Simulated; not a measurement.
# C₄H₁₀ClIn: single points with varied inputs, part 2 of 2

Gaussian basis; the settings change from run to run. The steps go on from the part before.

**7. LC-wPBE/def2-mTZVPP**

Options: density fitting with def2-universal-jkfit, a grid of angular degree 11.

Contents of in.yaml:

```yaml
crystal:
  periodic: [false, false, false]
  atoms:
    - {symbol: C, position_ang: [-1.112943, -1.209393, -0.496209]}
    - {symbol: C, position_ang: [0.174269, -1.451668, 0.278157]}
    - {symbol: C, position_ang: [1.205403, -0.330354, 0.179039]}
    - {symbol: C, position_ang: [0.691152, 0.976243, 0.734587]}
    - {symbol: Cl, position_ang: [2.022137, 2.220141, 0.744931]}
    - {symbol: In, position_ang: [-0.749624, 2.104315, -0.442463]}
    - {symbol: H, position_ang: [-1.737994, -0.439631, -0.027342]}
    - {symbol: H, position_ang: [-1.728706, -2.110760, -0.532651]}
    - {symbol: H, position_ang: [-0.907584, -0.910787, -1.528711]}
    - {symbol: H, position_ang: [0.641308, -2.369407, -0.091356]}
    - {symbol: H, position_ang: [-0.062653, -1.636828, 1.331768]}
    - {symbol: H, position_ang: [1.503380, -0.197424, -0.867050]}
    - {symbol: H, position_ang: [2.109197, -0.632373, 0.722311]}
    - {symbol: H, position_ang: [0.406612, 0.870428, 1.782086]}
    - {symbol: H, position_ang: [-0.464010, 2.123990, -2.140261]}
    - {symbol: H, position_ang: [-1.989956, 2.993529, 0.353184]}
basis:
  gaussian: {orbitals: def2-mTZVPP, fitting: {mean_field: def2-universal-jkfit}, final_grid: {core_spheres: 5, valence_spheres: 4, degree: 11}}
hamiltonian: {xc: {name: LC-wPBE}}
output: {forces: true}
```

Launch:

```bash
$ dft run in.yaml --threads 2 --pin off --events-out ev --progress --plain --max-ram 20480MiB --backend cpu
```

Output (excerpt; [...] marks lines left out):

```text
Functional definition: LC-wPBE
  name "LC-wPBE"
  cite "Vydrov & Scuseria, J. Chem. Phys. 125, 234109 (2006) doi:10.1063/1.2409292"
  cite "Heyd & Scuseria, J. Chem. Phys. 120, 7274 (2004) doi:10.1063/1.1668634"
  cite "Ernzerhof & Perdew, J. Chem. Phys. 109, 3313 (1998) doi:10.1063/1.476928"
  cite "Perdew, Burke & Ernzerhof, Phys. Rev. Lett. 77, 3865 (1996) doi:10.1103/PhysRevLett.77.3865"
  parent pbe
[...]
826 factors; integrals over basis functions are off by at most 4.6e-1 eV
826 factors; integrals over basis functions are off by at most 2.1e-5 eV
[...]
mean field -22003.51592887 eV, -808.6142958673 hartree, gradient 3.2e-5 eV, S^2 0.000000; 0 other end points of the search recorded, 0 dependent functions left out
[...]
reference -22003.51592888 eV, -808.6142958677 hartree; 36, 36 occupied and 153, 153 virtual orbitals, 826 factors
[...]
Atom 6 at    -1.737994    -0.439631    -0.027342 Å, force     0.020544    -0.079059     0.006712 eV/Å
Atom 7 at    -1.728706    -2.110760    -0.532651 Å, force     0.038501     0.027211     0.018169 eV/Å
Atom 8 at    -0.907584    -0.910787    -1.528711 Å, force     0.047549    -0.001956     0.013739 eV/Å
Atom 9 at     0.641308    -2.369407    -0.091356 Å, force    -0.024796     0.047896    -0.010400 eV/Å
Atom 10 at    -0.062653    -1.636828     1.331768 Å, force    -0.022808     0.031340    -0.034247 eV/Å
Atom 11 at     1.503380    -0.197424    -0.867050 Å, force     0.007222    -0.030573     0.003865 eV/Å
Atom 12 at     2.109197    -0.632373     0.722311 Å, force    -0.023865    -0.043798    -0.039021 eV/Å
Atom 13 at     0.406612     0.870428     1.782086 Å, force    -0.012207    -0.019994     0.004191 eV/Å
Atom 14 at    -0.464010     2.123990    -2.140261 Å, force    -0.084567    -0.031118     0.210509 eV/Å
Atom 15 at    -1.989956     2.993529     0.353184 Å, force     0.137903    -0.113785    -0.104239 eV/Å
Dipole moment:    -0.291829    -0.454503    -0.000374 e Å
```

It took 3 s on 2 threads of AMD EPYC 7R13, shared host.

Largest force 0.361 eV/Å, dipole 2.59 D.

**8. SPW92/def2-mTZVPP**

This run has atoms shaken by 0.08 Å.

Contents of in.yaml:

```yaml
crystal:
  periodic: [false, false, false]
  atoms:
    - {symbol: C, position_ang: [-1.082891, -1.212635, -0.569532]}
    - {symbol: C, position_ang: [0.056404, -1.573037, 0.242623]}
    - {symbol: C, position_ang: [1.082488, -0.430102, 0.181679]}
    - {symbol: C, position_ang: [0.710249, 0.978629, 0.667985]}
    - {symbol: Cl, position_ang: [2.009435, 2.267325, 0.910618]}
    - {symbol: In, position_ang: [-0.694487, 2.227043, -0.398527]}
    - {symbol: H, position_ang: [-1.693804, -0.479367, 0.060960]}
    - {symbol: H, position_ang: [-1.667153, -2.157752, -0.514423]}
    - {symbol: H, position_ang: [-1.059694, -0.934174, -1.418715]}
    - {symbol: H, position_ang: [0.584727, -2.366774, -0.072763]}
    - {symbol: H, position_ang: [0.036943, -1.550786, 1.350458]}
    - {symbol: H, position_ang: [1.505164, -0.219011, -0.794551]}
    - {symbol: H, position_ang: [2.076430, -0.615734, 0.763004]}
    - {symbol: H, position_ang: [0.473692, 0.774493, 1.743050]}
    - {symbol: H, position_ang: [-0.394130, 2.151008, -2.066324]}
    - {symbol: H, position_ang: [-2.078378, 3.176254, 0.298663]}
basis:
  gaussian: {orbitals: def2-mTZVPP}
hamiltonian: {xc: {name: SPW92}}
output: {forces: true}
```

Launched as before.

Output (excerpt; [...] marks lines left out):

```text
Functional definition: SPW92
  name "SPW92"
  cite "Dirac, Proc. Camb. Phil. Soc. 26, 376 (1930) doi:10.1017/S0305004100016108"
  cite "Slater, Phys. Rev. 81, 385 (1951) doi:10.1103/PhysRev.81.385"
  cite "Perdew & Wang, Phys. Rev. B 45, 13244 (1992) doi:10.1103/PhysRevB.45.13244"
[...]
1942 factors; their error is unknown
[...]
mean field -21915.85803786 eV, -805.3929277894 hartree, gradient 4.2e-5 eV, S^2 0.000000; 0 other end points of the search recorded, 0 dependent functions left out
[...]
reference -21915.85810323 eV, -805.3929301915 hartree; 36, 36 occupied and 153, 153 virtual orbitals, 1942 factors
Total energy: -21915.85810323 eV, -805.3929301915 hartree
Atom 0 at    -1.082891    -1.212635    -0.569532 Å, force    -3.952875    -4.295117    13.078083 eV/Å
Atom 1 at     0.056404    -1.573037     0.242623 Å, force     2.102852     5.410289     1.881085 eV/Å
[...]
Atom 6 at    -1.693804    -0.479367     0.060960 Å, force     0.235600    -0.481125    -0.823234 eV/Å
Atom 7 at    -1.667153    -2.157752    -0.514423 Å, force    -0.662790     0.422860    -0.483874 eV/Å
Atom 8 at    -1.059694    -0.934174    -1.418715 Å, force     1.303865     3.820294   -11.730615 eV/Å
Atom 9 at     0.584727    -2.366774    -0.072763 Å, force     1.845034    -3.502898    -1.174743 eV/Å
Atom 10 at     0.036943    -1.550786     1.350458 Å, force    -1.430356    -0.911939    -0.074761 eV/Å
Atom 11 at     1.505164    -0.219011    -0.794551 Å, force    -0.005191    -0.505276    -1.193374 eV/Å
Atom 12 at     2.076430    -0.615734     0.763004 Å, force    -1.333149    -0.391769    -0.426532 eV/Å
Atom 13 at     0.473692     0.774493     1.743050 Å, force    -0.479792     0.537699    -0.326788 eV/Å
Atom 14 at    -0.394130     2.151008    -2.066324 Å, force     0.077631     0.114677    -0.400906 eV/Å
Atom 15 at    -2.078378     3.176254     0.298663 Å, force     0.847664    -0.489030    -0.271403 eV/Å
Dipole moment:    -0.181724    -0.449515     0.018542 e Å
```

Wall time 2.5 s (2 threads of AMD EPYC 7R13, shared host).

Largest force 14.322 eV/Å, dipole 2.33 D.

**9. LC-wPBE/ANO-RCC-VTZP**

Options: a point charge of -1.00 e beside it, the search for lower states set to full.

Contents of in.yaml:

```yaml
crystal:
  periodic: [false, false, false]
  atoms:
    - {symbol: C, position_ang: [-1.112943, -1.209393, -0.496209]}
    - {symbol: C, position_ang: [0.174269, -1.451668, 0.278157]}
    - {symbol: C, position_ang: [1.205403, -0.330354, 0.179039]}
    - {symbol: C, position_ang: [0.691152, 0.976243, 0.734587]}
    - {symbol: Cl, position_ang: [2.022137, 2.220141, 0.744931]}
    - {symbol: In, position_ang: [-0.749624, 2.104315, -0.442463]}
    - {symbol: H, position_ang: [-1.737994, -0.439631, -0.027342]}
    - {symbol: H, position_ang: [-1.728706, -2.110760, -0.532651]}
    - {symbol: H, position_ang: [-0.907584, -0.910787, -1.528711]}
    - {symbol: H, position_ang: [0.641308, -2.369407, -0.091356]}
    - {symbol: H, position_ang: [-0.062653, -1.636828, 1.331768]}
    - {symbol: H, position_ang: [1.503380, -0.197424, -0.867050]}
    - {symbol: H, position_ang: [2.109197, -0.632373, 0.722311]}
    - {symbol: H, position_ang: [0.406612, 0.870428, 1.782086]}
    - {symbol: H, position_ang: [-0.464010, 2.123990, -2.140261]}
    - {symbol: H, position_ang: [-1.989956, 2.993529, 0.353184]}
basis:
  gaussian: {orbitals: ANO-RCC-VTZP, point_charges: [{charge: -1.00, position_ang: [6.697, -0.590, -0.509]}]}
hamiltonian: {xc: {name: LC-wPBE}}
scf: {lower_state_search: full}
```

Launch:

```bash
$ dft run in.yaml --threads 2 --pin off --events-out ev --progress --plain --max-ram 20480MiB --backend cuda --devices 0, --max-vram 18GiB
```

Output (excerpt; [...] marks lines left out):

```text
Functional definition: LC-wPBE
  name "LC-wPBE"
  cite "Vydrov & Scuseria, J. Chem. Phys. 125, 234109 (2006) doi:10.1063/1.2409292"
  cite "Heyd & Scuseria, J. Chem. Phys. 120, 7274 (2004) doi:10.1063/1.1668634"
  cite "Ernzerhof & Perdew, J. Chem. Phys. 109, 3313 (1998) doi:10.1063/1.476928"
  cite "Perdew, Burke & Ernzerhof, Phys. Rev. Lett. 77, 3865 (1996) doi:10.1103/PhysRevLett.77.3865"
  parent pbe
[...]
2381 factors; their error is unknown
832 factors; integrals over basis functions are off by at most 1.7e-5 eV
[...]
mean field -176886.23831912 eV, -6500.4493604289 hartree, gradient 4.1e-5 eV, S^2 0.000000; 0 other end points of the search recorded, 0 dependent functions left out
reference -176886.23831913 eV, -6500.4493604294 hartree; 50, 50 occupied and 312, 312 virtual orbitals, 2381 factors
Total energy: -176886.23831913 eV, -6500.4493604294 hartree
Relativity: scalar
```

It took 13 s on 1 × H100 (card shared with other runs) with 2 threads of AMD EPYC 7R13, shared host; peak host memory 1.2 GiB.

**10. All runs side by side**

| level | charge | multiplicity | geometry | functions | energy (eV) | time |
| --- | --- | --- | --- | --- | --- | --- |
| HSE06/def2-SVP | 0 | 1 | relaxed | 150 | -21990.238 | 2.3 s |
| B3LYP/def2-TZVP | 0 | 1 | relaxed | 271 | -22011.488 | 8.5 s |
| B3LYP5/x2c-TZVPPall | 0 | 1 | relaxed | 366 | -176899.219 | 2.2 s |
| LC-wPBE/ANO-RCC-VTZP | 1 | 2 | relaxed | 362 | -176877.229 | 12 s |
| BHLYP/ANO-RCC-VTZP | 0 | 1 | relaxed | 362 | -176897.050 | 11 s |
| LC-wPBE/def2-mTZVPP | 0 | 1 | relaxed | 189 | -22003.516 | 3 s |
| SPW92/def2-mTZVPP | 0 | 1 | shaken | 189 | -21915.858 | 2.5 s |
| LC-wPBE/ANO-RCC-VTZP | 0 | 1 | relaxed, point charge | 362 | -176886.238 | 13 s |

**11. What came out**

This closing draws on all 2 parts.

| quantity | value |
| --- | --- |
| runs | 8 |
| quickest | B3LYP5/x2c-TZVPPall, 2.2 s |
| slowest | LC-wPBE/ANO-RCC-VTZP, 13 s |
| spread of total energies, same state and geometry | 154909.0 eV |
| dipole, same state and geometry | 2.49 to 2.68 D |

What this shows: LC-wPBE/ANO-RCC-VTZP took 6 times as long as B3LYP5/x2c-TZVPPall. The jobs differ in tasks and options as well as level. Total energies at one charge and spin differ by 154909 eV between levels, so only differences within one level mean anything. Some of these runs are scalar-relativistic and others not, which shifts the totals of all-electron atoms past neon by eV; core potentials, where a basis has them, take the core out of the total altogether. At the PBE0-D4/def2-TZVP geometry and in the same state, runs without warnings or point charges leave forces up to 0.50 eV/Å (B3LYP/def2-TZVP), against 14.3 eV/Å where the atoms were moved. At that geometry and state the dipole changes by 7 % between the lowest and highest value.
